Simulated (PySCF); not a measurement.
# CH₅Ga: electronic structure in real space, part 3 of 3

Aim: take CH₅Ga and analyse its density (charges, bond critical points, surface potential), see where an electron leaves and enters and measure its response to a uniform field.

PySCF 2.14.0; Gaussian basis, gas phase. Earlier steps stand in the parts before.

### 5 Response to an electric field (PBE/def2-tzvp)

File input.py:

```python
import numpy as np
from pyscf import gto, scf, dft
from pyscf.scf import atom_ks, atom_hf
from scipy.linalg import block_diag

def solve(mol, dm0=None, hcore=None):
    mf = (dft.UKS if mol.spin else dft.RKS)(mol, xc='pbe')
    mf.grids.level = 3
    mf = mf.density_fit(auxbasis='def2-universal-jkfit')
    mf.conv_tol, mf.max_cycle = 1e-8, 80
    if hcore is not None:
        mf.get_hcore = lambda *args: hcore
    mf.kernel(dm0)
    if not mf.converged:
        mf = mf.newton().run(mf.mo_coeff, mf.mo_occ, max_cycle=30)
    assert mf.converged, 'SCF not converged'
    return mf

mol = gto.M(atom='''
C      1.59968     0.00115     0.00026
Ga    -0.41871     0.00004     0.00027
H      1.99338    -0.69305     0.74929
H      1.99083     0.99986     0.21947
H      1.99654    -0.30859    -0.97131
H     -1.29494    -1.31491    -0.00379
H     -1.30385     1.30860    -0.00373
''', basis='def2-tzvp', charge=0, spin=0, verbose=4)
field = np.array([0.004, 0.0, 0.0])  # atomic units
mol.set_common_orig(mol.atom_charges() @ mol.atom_coords() / mol.atom_charges().sum())
mf = solve(mol)
out = dict(dm0=mf.make_rdm1(), d0=mf.dip_moment(unit='AU'), e0=mf.e_tot)
for name, sign in (('p', 1), ('m', -1)):
    h = mf.get_hcore() + sign * np.einsum('x,xij->ij', field, mol.intor('int1e_r'))
    mi = solve(mol, mf.make_rdm1(), h)
    out.update({'dm' + name: mi.make_rdm1(), 'd' + name: mi.dip_moment(unit='AU'), 'e' + name: mi.e_tot})
# spherically averaged free atoms, for the promolecule
atm = atom_ks.get_atm_nrks(mol, xc='pbe')
pro = block_diag(*[(atm[a[0]][2] * atm[a[0]][3]) @ atm[a[0]][2].T for a in mol._atom])
np.savez('result.npz', pro=pro, **out)
```

On the command line:

```console
> OMP_NUM_THREADS=1 python input.py
```

Output:

```text
[ENV] PYSCF_TMPDIR <dir>
[ENV] PYSCF_MAX_MEMORY 2200
[INPUT] verbose = 4
[INPUT] num. atoms = 7
[INPUT] num. electrons = 42
[INPUT] charge = 0
[INPUT] spin (= nelec alpha-beta = 2S) = 0
[INPUT] symmetry False subgroup None
[INPUT] Mole.unit = angstrom
[INPUT] Symbol           X                Y                Z      unit          X                Y                Z       unit  Magmom
[INPUT]  1 C      1.599680000000   0.001150000000   0.000260000000 AA    3.022957086944   0.002173185043   0.000491328792 Bohr   0.0
[INPUT]  2 Ga    -0.418710000000   0.000040000000   0.000270000000 AA   -0.791247225617   0.000075589045   0.000510226054 Bohr   0.0
[INPUT]  3 H      1.993380000000  -0.693050000000   0.749290000000 AA    3.766942262186  -1.309674690630   1.415952887875 Bohr   0.0
[INPUT]  4 H      1.990830000000   0.999860000000   0.219470000000 AA    3.762123460568   1.889461562908   0.414738192558 Bohr   0.0
[INPUT]  5 H      1.996540000000  -0.308590000000  -0.971310000000 AA    3.772913796739  -0.583150584780  -1.835509882051 Bohr   0.0
[INPUT]  6 H     -1.294940000000  -1.314910000000  -0.003790000000 AA   -2.447081947744  -2.484819778452  -0.007162062012 Bohr   0.0
[INPUT]  7 H     -1.303850000000   1.308600000000  -0.003730000000 AA   -2.463919407514   2.472895606606  -0.007048678445 Bohr   0.0

nuclear repulsion = 100.982419351888
number of shells = 47
number of NR pGTOs = 186
number of NR cGTOs = 109
basis = def2-tzvp
ecp = {}

******** <class 'pyscf.df.df_jk.DFRKS'> ********
method = DFRKS
initial guess = minao
damping factor = 0
level_shift factor = 0
DIIS = <class 'pyscf.scf.diis.CDIIS'>
diis_start_cycle = 1
diis_space = 8
diis_damp = 0
SCF conv_tol = 1e-08
SCF conv_tol_grad = None
SCF max_cycles = 80
direct_scf = False
XC library pyscf.dft.libxc version 7.0.0
    S. Lehtola, C. Steigemann, M. J.T. Oliveira, and M. A.L. Marques.,  SoftwareX 7, 1–5 (2018)
XC functionals = pbe
    J. P. Perdew, K. Burke, and M. Ernzerhof.,  Phys. Rev. Lett. 77, 3865 (1996)
    J. P. Perdew, K. Burke, and M. Ernzerhof.,  Phys. Rev. Lett. 78, 1396 (1997)
    J. P. Perdew, K. Burke, and M. Ernzerhof.,  Phys. Rev. Lett. 77, 3865 (1996)
    J. P. Perdew, K. Burke, and M. Ernzerhof.,  Phys. Rev. Lett. 78, 1396 (1997)
radial grids:
    Treutler-Ahlrichs [JCP 102, 346 (1995); DOI:10.1063/1.469408] (M4) radial grids

becke partition: Becke, JCP 88, 2547 (1988); DOI:10.1063/1.454033
pruning grids: <function nwchem_prune at 0xf92e00bbb600>
grids dens level: 3
symmetrized grids: False
atomic radii adjust function: <function treutler_atomic_radii_adjust at 0xf92e00bf4540>
small_rho_cutoff = 0
Set gradient conv threshold to 0.0001
Initial guess from minao.
tot grids = 84064
init E= -1964.90354179139
  HOMO = -0.292768022824262  LUMO = -0.0922389565603474  gap/eV = 5.45667
cycle= 1 E= -1965.46388136535  delta_E= -0.56  |g|=  1.1  |ddm|= 1.88
  HOMO = -0.200898143181448  LUMO = -0.0994808521251898  gap/eV = 2.75971
cycle= 2 E= -1965.19560188102  delta_E= 0.268  |g|= 1.76  |ddm|= 1.48
  HOMO = -0.235094810399232  LUMO = -0.0772090658500204  gap/eV = 4.29629
cycle= 3 E= -1965.59477786442  delta_E= -0.399  |g|= 0.106  |ddm|= 1.07
  HOMO = -0.247641489666496  LUMO = -0.0816601047207719  gap/eV = 4.51658
cycle= 4 E= -1965.59765370072  delta_E= -0.00288  |g|= 0.0706  |ddm|= 0.155
  HOMO = -0.254322970013941  LUMO = -0.0837186783735966  gap/eV = 4.64238
cycle= 5 E= -1965.59882610022  delta_E= -0.00117  |g|= 0.0108  |ddm|= 0.0488
  HOMO = -0.251528676932637  LUMO = -0.0824903955706731  gap/eV = 4.59977
cycle= 6 E= -1965.59886817845  delta_E= -4.21e-05  |g|= 0.000471  |ddm|= 0.0122
  HOMO = -0.251479495360542  LUMO = -0.082463920941322  gap/eV = 4.59915
cycle= 7 E= -1965.59886823977  delta_E= -6.13e-08  |g|= 0.000177  |ddm|= 0.000682
  HOMO = -0.251495169596359  LUMO = -0.0824712549456024  gap/eV = 4.59937
cycle= 8 E= -1965.5988682481  delta_E= -8.33e-09  |g|= 4.02e-05  |ddm|= 0.000191
  HOMO = -0.251495996193436  LUMO = -0.0824743288167227  gap/eV = 4.59931
Extra cycle  E= -1965.59886824811  delta_E= -1.32e-11  |g|= 4.37e-05  |ddm|= 9.24e-05
converged SCF energy = -1965.59886824811
Dipole moment(X, Y, Z, A.U.):  0.34453,  0.00055,  0.00090

******** <class 'pyscf.df.df_jk.DFRKS'> ********
method = DFRKS
initial guess = minao
damping factor = 0
level_shift factor = 0
DIIS = <class 'pyscf.scf.diis.CDIIS'>
diis_start_cycle = 1
diis_space = 8
diis_damp = 0
SCF conv_tol = 1e-08
SCF conv_tol_grad = None
SCF max_cycles = 80
direct_scf = False
XC library pyscf.dft.libxc version 7.0.0
    S. Lehtola, C. Steigemann, M. J.T. Oliveira, and M. A.L. Marques.,  SoftwareX 7, 1–5 (2018)
XC functionals = pbe
    J. P. Perdew, K. Burke, and M. Ernzerhof.,  Phys. Rev. Lett. 77, 3865 (1996)
    J. P. Perdew, K. Burke, and M. Ernzerhof.,  Phys. Rev. Lett. 78, 1396 (1997)
    J. P. Perdew, K. Burke, and M. Ernzerhof.,  Phys. Rev. Lett. 77, 3865 (1996)
    J. P. Perdew, K. Burke, and M. Ernzerhof.,  Phys. Rev. Lett. 78, 1396 (1997)
radial grids:
    Treutler-Ahlrichs [JCP 102, 346 (1995); DOI:10.1063/1.469408] (M4) radial grids

becke partition: Becke, JCP 88, 2547 (1988); DOI:10.1063/1.454033
pruning grids: <function nwchem_prune at 0xf92e00bbb600>
grids dens level: 3
symmetrized grids: False
atomic radii adjust function: <function treutler_atomic_radii_adjust at 0xf92e00bf4540>
small_rho_cutoff = 0
Overwritten attributes  get_hcore  of <class 'pyscf.df.df_jk.DFRKS'>
Set gradient conv threshold to 0.0001
tot grids = 84064
init E= -1965.60024638618
  HOMO = -0.249862593677577  LUMO = -0.0860870214098668  gap/eV = 4.45656
cycle= 1 E= -1965.60048010267  delta_E= -0.000234  |g|= 0.0208  |ddm|= 0.122
  HOMO = -0.25235684137023  LUMO = -0.0837047363107253  gap/eV = 4.58926
cycle= 2 E= -1965.60026170912  delta_E= 0.000218  |g|= 0.036  |ddm|= 0.0655
  HOMO = -0.250888289111448  LUMO = -0.0843561058351696  gap/eV = 4.53157
cycle= 3 E= -1965.60068299695  delta_E= -0.000421  |g|= 0.00509  |ddm|= 0.0329
  HOMO = -0.251273275551552  LUMO = -0.0847518026520468  gap/eV = 4.53128
cycle= 4 E= -1965.6006913987  delta_E= -8.4e-06  |g|= 0.000671  |ddm|= 0.00489
  HOMO = -0.251245819885896  LUMO = -0.0847452420824837  gap/eV = 4.53071
cycle= 5 E= -1965.6006914354  delta_E= -3.67e-08  |g|= 0.000276  |ddm|= 0.000425
  HOMO = -0.251219237484023  LUMO = -0.0847323739882491  gap/eV = 4.53034
cycle= 6 E= -1965.60069144332  delta_E= -7.92e-09  |g|= 3.62e-05  |ddm|= 0.000174
  HOMO = -0.25122840974039  LUMO = -0.0847402208032086  gap/eV = 4.53037
Extra cycle  E= -1965.6006914431  delta_E= 2.26e-10  |g|= 6.26e-05  |ddm|= 7.66e-05
converged SCF energy = -1965.6006914431
Dipole moment(X, Y, Z, A.U.):  0.56730,  0.00017,  0.00084

******** <class 'pyscf.df.df_jk.DFRKS'> ********
method = DFRKS
initial guess = minao
damping factor = 0
level_shift factor = 0
DIIS = <class 'pyscf.scf.diis.CDIIS'>
diis_start_cycle = 1
diis_space = 8
diis_damp = 0
SCF conv_tol = 1e-08
SCF conv_tol_grad = None
SCF max_cycles = 80
direct_scf = False
XC library pyscf.dft.libxc version 7.0.0
    S. Lehtola, C. Steigemann, M. J.T. Oliveira, and M. A.L. Marques.,  SoftwareX 7, 1–5 (2018)
XC functionals = pbe
    J. P. Perdew, K. Burke, and M. Ernzerhof.,  Phys. Rev. Lett. 77, 3865 (1996)
    J. P. Perdew, K. Burke, and M. Ernzerhof.,  Phys. Rev. Lett. 78, 1396 (1997)
    J. P. Perdew, K. Burke, and M. Ernzerhof.,  Phys. Rev. Lett. 77, 3865 (1996)
    J. P. Perdew, K. Burke, and M. Ernzerhof.,  Phys. Rev. Lett. 78, 1396 (1997)
radial grids:
    Treutler-Ahlrichs [JCP 102, 346 (1995); DOI:10.1063/1.469408] (M4) radial grids

becke partition: Becke, JCP 88, 2547 (1988); DOI:10.1063/1.454033
pruning grids: <function nwchem_prune at 0xf92e00bbb600>
grids dens level: 3
symmetrized grids: False
atomic radii adjust function: <function treutler_atomic_radii_adjust at 0xf92e00bf4540>
small_rho_cutoff = 0
Set gradient conv threshold to 0.0001
tot grids = 84064
init E= -1965.59749011003
  HOMO = -0.244191917044318  LUMO = -0.0791207297264158  gap/eV = 4.49182
cycle= 1 E= -1965.59773894577  delta_E= -0.000249  |g|= 0.0198  |ddm|= 0.118
  HOMO = -0.250825671555762  LUMO = -0.0814037921327007  gap/eV = 4.61020
cycle= 2 E= -1965.59757849925  delta_E= 0.00016  |g|= 0.0324  |ddm|= 0.0595
  HOMO = -0.248541666256587  LUMO = -0.0808141553888682  gap/eV = 4.56410
cycle= 3 E= -1965.59792426549  delta_E= -0.000346  |g|= 0.00536  |ddm|= 0.03
  HOMO = -0.24765295994898  LUMO = -0.0804335688606805  gap/eV = 4.55027
cycle= 4 E= -1965.59793305537  delta_E= -8.79e-06  |g|= 0.000503  |ddm|= 0.00483
  HOMO = -0.247666908654937  LUMO = -0.0804378902643634  gap/eV = 4.55053
cycle= 5 E= -1965.59793307472  delta_E= -1.94e-08  |g|= 0.000272  |ddm|= 0.000347
  HOMO = -0.247681895442219  LUMO = -0.0804474134497042  gap/eV = 4.55068
cycle= 6 E= -1965.59793308152  delta_E= -6.8e-09  |g|= 2.61e-05  |ddm|= 0.000147
  HOMO = -0.247677062440821  LUMO = -0.0804413588298445  gap/eV = 4.55072
Extra cycle  E= -1965.59793308138  delta_E= 1.38e-10  |g|= 4.59e-05  |ddm|= 5.39e-05
converged SCF energy = -1965.59793308138
Dipole moment(X, Y, Z, A.U.):  0.12319,  0.00116,  0.00117
Spherically averaged atomic KS for {'Ga', 'H', 'C'}

******** <class 'pyscf.scf.atom_ks.AtomSphAverageRKS'> ********
method = AtomSphAverageRKS
initial guess = vsap
damping factor = 0
level_shift factor = 0
diis_start_cycle = 1
diis_space = 12
SCF conv_tol = 1e-09
SCF conv_tol_grad = None
SCF max_cycles = 50
direct_scf = True
direct_scf_tol = 1e-13
XC library pyscf.dft.libxc version 7.0.0
    S. Lehtola, C. Steigemann, M. J.T. Oliveira, and M. A.L. Marques.,  SoftwareX 7, 1–5 (2018)
XC functionals = pbe
    J. P. Perdew, K. Burke, and M. Ernzerhof.,  Phys. Rev. Lett. 77, 3865 (1996)
    J. P. Perdew, K. Burke, and M. Ernzerhof.,  Phys. Rev. Lett. 78, 1396 (1997)
    J. P. Perdew, K. Burke, and M. Ernzerhof.,  Phys. Rev. Lett. 77, 3865 (1996)
    J. P. Perdew, K. Burke, and M. Ernzerhof.,  Phys. Rev. Lett. 78, 1396 (1997)
radial grids:
    Treutler-Ahlrichs [JCP 102, 346 (1995); DOI:10.1063/1.469408] (M4) radial grids

becke partition: Becke, JCP 88, 2547 (1988); DOI:10.1063/1.454033
pruning grids: <function nwchem_prune at 0xf92e00bbb600>
grids dens level: 3
symmetrized grids: False
atomic radii adjust function: <function treutler_atomic_radii_adjust at 0xf92e00bf4540>
User specified grid scheme (100, 434)
small_rho_cutoff = 0
Set gradient conv threshold to 3.16228e-05
tot grids = 24752
init E= 63.2901705384614
cycle= 1 E= 63.2639990348969  delta_E= -0.0262  |g|=    0  |ddm|= 0.673
cycle= 2 E= 63.2556881014738  delta_E= -0.00831  |g|=    0  |ddm|= 0.448
cycle= 3 E= 63.2374843140019  delta_E= -0.0182  |g|=    0  |ddm|= 0.228
cycle= 4 E= 63.2373961817854  delta_E= -8.81e-05  |g|=    0  |ddm|= 0.0427
cycle= 5 E= 63.2372407160402  delta_E= -0.000155  |g|=    0  |ddm|= 0.0212
cycle= 6 E= 63.237239811139  delta_E= -9.05e-07  |g|=    0  |ddm|= 0.00426
cycle= 7 E= 63.2372382455604  delta_E= -1.57e-06  |g|=    0  |ddm|= 0.00213
cycle= 8 E= 63.2372382363336  delta_E= -9.23e-09  |g|=    0  |ddm|= 0.00043
cycle= 9 E= 63.2372382204049  delta_E= -1.59e-08  |g|=    0  |ddm|= 0.000215
cycle= 10 E= 63.2372382203109  delta_E= -9.41e-11  |g|=    0  |ddm|= 4.34e-05
Extra cycle  E= 63.237238220251  delta_E= -5.99e-11  |g|=    0  |ddm|= 3.46e-05
Atomic HF for atom  C  converged. SCF energy = 63.237238220251

******** <class 'pyscf.scf.atom_ks.AtomSphAverageRKS'> ********
method = AtomSphAverageRKS
initial guess = vsap
damping factor = 0
level_shift factor = 0
diis_start_cycle = 1
diis_space = 12
SCF conv_tol = 1e-09
SCF conv_tol_grad = None
SCF max_cycles = 50
direct_scf = True
direct_scf_tol = 1e-13
XC library pyscf.dft.libxc version 7.0.0
    S. Lehtola, C. Steigemann, M. J.T. Oliveira, and M. A.L. Marques.,  SoftwareX 7, 1–5 (2018)
XC functionals = pbe
    J. P. Perdew, K. Burke, and M. Ernzerhof.,  Phys. Rev. Lett. 77, 3865 (1996)
    J. P. Perdew, K. Burke, and M. Ernzerhof.,  Phys. Rev. Lett. 78, 1396 (1997)
    J. P. Perdew, K. Burke, and M. Ernzerhof.,  Phys. Rev. Lett. 77, 3865 (1996)
    J. P. Perdew, K. Burke, and M. Ernzerhof.,  Phys. Rev. Lett. 78, 1396 (1997)
radial grids:
    Treutler-Ahlrichs [JCP 102, 346 (1995); DOI:10.1063/1.469408] (M4) radial grids

becke partition: Becke, JCP 88, 2547 (1988); DOI:10.1063/1.454033
pruning grids: <function nwchem_prune at 0xf92e00bbb600>
grids dens level: 3
symmetrized grids: False
atomic radii adjust function: <function treutler_atomic_radii_adjust at 0xf92e00bf4540>
User specified grid scheme (100, 434)
small_rho_cutoff = 0
Set gradient conv threshold to 3.16228e-05
tot grids = 23144
init E= -1823.48199153492
cycle= 1 E= -1823.43066342041  delta_E= 0.0513  |g|=    0  |ddm|= 0.645
cycle= 2 E= -1823.20331039585  delta_E= 0.227  |g|=    0  |ddm|= 1.13
cycle= 3 E= -1823.50819488067  delta_E= -0.305  |g|=    0  |ddm|= 0.549
cycle= 4 E= -1823.51354222571  delta_E= -0.00535  |g|=    0  |ddm|= 0.289
cycle= 5 E= -1823.52232393313  delta_E= -0.00878  |g|=    0  |ddm|= 0.152
cycle= 6 E= -1823.52208611119  delta_E= 0.000238  |g|=    0  |ddm|= 0.0455
cycle= 7 E= -1823.52245179756  delta_E= -0.000366  |g|=    0  |ddm|= 0.0223
cycle= 8 E= -1823.5224496343  delta_E= 2.16e-06  |g|=    0  |ddm|= 0.0113
cycle= 9 E= -1823.52246617952  delta_E= -1.65e-05  |g|=    0  |ddm|= 0.00553
cycle= 10 E= -1823.52246614839  delta_E= 3.11e-08  |g|=    0  |ddm|= 0.000547
cycle= 11 E= -1823.5224661963  delta_E= -4.79e-08  |g|=    0  |ddm|= 0.000257
cycle= 12 E= -1823.52246619589  delta_E= 4.03e-10  |g|=    0  |ddm|= 0.000134
Extra cycle  E= -1823.52246619208  delta_E= 3.81e-09  |g|=    0  |ddm|= 0.000177
Atomic HF for atom  Ga  converged. SCF energy = -1823.52246619208

******** <class 'pyscf.scf.atom_ks.AtomSphAverageRKS'> ********
method = AtomSphAverageRKS
initial guess = vsap
damping factor = 0
level_shift factor = 0
diis_start_cycle = 1
diis_space = 12
SCF conv_tol = 1e-09
SCF conv_tol_grad = None
SCF max_cycles = 50
direct_scf = True
direct_scf_tol = 1e-13
XC library pyscf.dft.libxc version 7.0.0
    S. Lehtola, C. Steigemann, M. J.T. Oliveira, and M. A.L. Marques.,  SoftwareX 7, 1–5 (2018)
XC functionals = pbe
    J. P. Perdew, K. Burke, and M. Ernzerhof.,  Phys. Rev. Lett. 77, 3865 (1996)
    J. P. Perdew, K. Burke, and M. Ernzerhof.,  Phys. Rev. Lett. 78, 1396 (1997)
    J. P. Perdew, K. Burke, and M. Ernzerhof.,  Phys. Rev. Lett. 77, 3865 (1996)
    J. P. Perdew, K. Burke, and M. Ernzerhof.,  Phys. Rev. Lett. 78, 1396 (1997)
radial grids:
    Treutler-Ahlrichs [JCP 102, 346 (1995); DOI:10.1063/1.469408] (M4) radial grids

becke partition: Becke, JCP 88, 2547 (1988); DOI:10.1063/1.454033
pruning grids: <function nwchem_prune at 0xf92e00bbb600>
grids dens level: 3
symmetrized grids: False
atomic radii adjust function: <function treutler_atomic_radii_adjust at 0xf92e00bf4540>
User specified grid scheme (100, 434)
small_rho_cutoff = 0
Set gradient conv threshold to 3.16228e-05
tot grids = 26240
init E= 100.538452952014
cycle= 1 E= 100.524451795949  delta_E= -0.014  |g|=    0  |ddm|= 0.335
cycle= 2 E= 100.524075414467  delta_E= -0.000376  |g|=    0  |ddm|= 0.0516
cycle= 3 E= 100.524061466036  delta_E= -1.39e-05  |g|=    0  |ddm|= 0.0102
cycle= 4 E= 100.524060968292  delta_E= -4.98e-07  |g|=    0  |ddm|= 0.00191
cycle= 5 E= 100.524060950394  delta_E= -1.79e-08  |g|=    0  |ddm|= 0.000363
cycle= 6 E= 100.524060949751  delta_E= -6.43e-10  |g|=    0  |ddm|= 6.87e-05
Extra cycle  E= 100.524060949728  delta_E= -2.31e-11  |g|=    0  |ddm|= 1.3e-05
Atomic HF for atom  H  converged. SCF energy = 100.524060949728
```

Wall time 22 s (1 thread of Arm Neoverse V1, shared host); peak memory 0.41 GiB.

### 6 Post-processing

Change of the density in a field of 0.21 V/Å.

The induced dipole is 0.57 D (along the field); α along this axis, from the fields in both directions, is 56 bohr³ (8.2 Å³).

Electrons gather most on H6 and H7 alike (Hirshfeld charge changes by −0.009 e) and leave C1 most (+0.007 e); 0.043 electrons are displaced in all.

### 7 What came out

What follows sums up all 3 parts.

```
                                      quantity            value
                 dipole moment (PBE/def2-tzvp)           0.88 D
                    HOMO, LUMO (PBE/def2-tzvp)  -6.84, -2.24 eV
polarisability along the field (PBE/def2-tzvp)       55.5 bohr³
```

At PBE/def2-tzvp: The highest Hirshfeld charge is on Ga2 (+0.40 e), the lowest on C1 (−0.23 e). The geometry was not optimised at these levels.
